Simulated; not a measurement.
The system is YbAl2.

```
CELL_PARAMETERS angstrom
0.00000 3.98653 3.98653
3.98653 0.00000 3.98653
3.98653 3.98653 0.00000
ATOMIC_POSITIONS crystal
Yb 0.50000 0.50000 0.50000
Yb 0.75000 0.75000 0.75000
Al 0.12500 0.12500 0.12500
Al 0.62500 0.12500 0.12500
Al 0.12500 0.12500 0.62500
Al 0.12500 0.62500 0.12500
```

The cell is a database's computed one.

```yaml
Program: an electronic-structure code
Task: relaxation of cell and atoms
Functional: PBEsol
Potentials_or_basis: built-in PAW
Cutoff: "420 eV (not typed: the program's choice for these potentials)"
k_mesh: 6 × 6 × 6
Occupations: fermi-dirac, width 0.05 eV
Spin: collinear spin, ferromagnetic start
Starting_moments: "[1.0, 1.0, 0.0, 0.0, 0.0, 0.0] μB"
```

At the start: volume 21.12 Å³/atom.

Question: Where does the relaxation end?

Answer: It ends after 5 steps and the volume is 19.66 Å³/atom (-6.9 %); space group Fd-3m (No. 227, to 0.05 Å); moment 0.00 μB per cell.

The path:
```
step  energy change (eV)  largest force (eV/Å)  volume (Å³)
   1              0.0000                0.0000       126.71
   2             -0.1177                0.0000       115.41
   3             -0.1290                0.0000       118.24
   4             -0.1292                0.0000       117.94
   5             -0.1273                0.0000       117.94
```

Final structure:
```
Yb Al
1.0
     0.00000    3.89238    3.89238
     3.89238    0.00000    3.89238
     3.89238    3.89238    0.00000
Yb Al
2 4
Direct
  0.50000 0.50000 0.50000
  0.75000 0.75000 0.75000
  0.12500 0.12500 0.12500
  0.62500 0.12500 0.12500
  0.12500 0.12500 0.62500
  0.12500 0.62500 0.12500
```

Caveat: the plane-wave basis is chosen anew once the cell has moved, so the energies of steps on either side of that aren't comparable; without U or exact exchange the f levels are misplaced, which can close gaps and shift moments and volumes; the PAW data sets come from PBE, with cores solved anew for the run's functional, which leaves a small shift of forces and pressure; the starting moments weren't kept.

Cost: a run of the PBEsol cell relaxation behind this (6 atoms in its input) needed 40 s (wall time) on one thread of Intel Xeon at 2.3 GHz, with a peak memory of 0.53 GiB. The command was `dft run input.yaml --threads 1 --pin off --max-ram 3584MiB --backend cpu --events-out ev --progress --plain --runs-dir out`. The host was shared, and the program was a development build.
